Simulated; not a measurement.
# Ta2GeN4: from a guess to a relaxed structure, part 4 of 4

Where does this trial cell of Ta2GeN4 go when cell and atoms are let free?

DFT PBE, scalar-relativistic, plane waves, PAW. The steps go on from the part before.

**7. Variant: hubbard.sites [{species: Ta, l: d, u_eff: 5.0}], hubbard.double_counting fll**

input.yaml

```yaml
crystal:
  lattice:
    - [5.1314325048, 0.0, 0.0153300609]
    - [0.0, 3.0190774821, 0.0]
    - [-0.2784475185, 0.0, 5.3387203689]
  atoms:
    - { symbol: Ta, position: [0.5, 0.5, 0.5] }
    - { symbol: Ta, position: [0.0, 0.0, 0.0] }
    - { symbol: Ge, position: [0.5, 0.0, 0.0] }
    - { symbol: "N", position: [0.7413866531, 0.5, 0.1743496854] }
    - { symbol: "N", position: [0.2586133469, 0.5, 0.8256503146] }
    - { symbol: "N", position: [0.2847643959, 0.0, 0.3043351798] }
    - { symbol: "N", position: [0.7152356041, 0.0, 0.6956648202] }
basis:
  ecutwfc: 420
kpoints:
  mp_grid: { grid: [8, 12, 8] }
hamiltonian:
  xc: pbe
  hubbard: { sites: [{ species: Ta, l: d, u_eff: 5.0 }], double_counting: fll }
scf:
  occupations: { method: gaussian, width: 0.1 }
output:
  forces: true
  eigenvalues: true
  stress: true
```

On the command line:

```console
$ dft run input.yaml --threads 1 --pin off --max-ram 2560MiB --backend cpu --events-out ev --progress --plain --runs-dir out
```

The log of the run (excerpt; [...] marks lines left out):

```text
Warning: RAYON_NUM_THREADS=1 ignored (pool sized by the plan → 1); use --threads N
Ta: projections on atomic orbitals take those of the free atom [Kr 4d10 4f14] 5s2 5p6 5d3 6s2, of charge +0.00 (hamiltonian.pseudopotentials.projection_atoms); the dataset's partial waves leave at most 6.0e-5 of an orbital's norm unspanned inside its sphere
[...]
  atom   4  N     -0.46709380    -0.00000000     0.09927121
  atom   5  N      0.46709380     0.00000000    -0.09927121
  atom   6  N      0.09893783     0.00000000    -0.21734196
  atom   7  N     -0.09893783    -0.00000000     0.21734196
[...]
--- Stress (GPa, compression-positive) ---
        5.756800       0.000000       0.316936
        0.000000       3.276163       0.000000
        0.316936       0.000000       2.044135
  P = ⅓ Tr σ = 3.6924 GPa (36.924 kbar)
--- Band table (eV; the first three rows and the last of 238) ---
[...]
Occupation matrices written to <dir>
```

It took 54 s on 1 thread of Intel Xeon Platinum 8488C (Sapphire Rapids), shared host; peak memory 1.3 GiB.

| run | ending | energy change | pressure (GPa) | gap (eV) | force (eV/Å) | cycles | time |
| --- | --- | --- | --- | --- | --- | --- | --- |
| step 6 | converged | 0 | 0.0 | 0.00 | 0.00 | - | 3.4 min |
| variant | converged | +1.52 eV/atom (Hubbard term changed: no physical gain or loss) | 3.7 | 0.00 | 0.48 | 13 | 54 s |

Changing the Hubbard U and double counting of the Hubbard term moves the energy by +1.52 eV/atom, and the pressure goes from 0.0 to 3.7 GPa and the largest force goes from 0.00 to 0.48 eV/Å. The U term adds an energy of its own, so the shift says nothing about which run is better.

**8. Results**

The summary covers parts 1 to 4. Changes of volume or cell count from the first structure of part 1.

```
                                                              quantity                                                                      value
                                symmetry at the end (tolerance 0.05 Å)                                                  space group P2/m (No. 10)
                                                     conventional cell  a = 5.131 Å, b = 3.019 Å, c = 5.346 Å, α = 90.00°, β = 92.81°, γ = 90.00°
                                                                volume                                                              11.82 Å³/atom
energy over the elements (uncorrected; H, N, O, F and Cl as molecules)                                                              -0.26 eV/atom
                                                       gap on the mesh                                                               none (metal)
```

**Reading.** The space group P2/m (No. 10) is kept, and the volume per atom shrinks by 8.0 % from the first guess. It lies below the elements, which doesn't yet make it stable: competing phases were not computed in this session. No finished test with a distortion of lower symmetry is shown, so the end may be a saddle point. The runs treat Ta without spin-orbit coupling. Other magnetic orders were not searched.
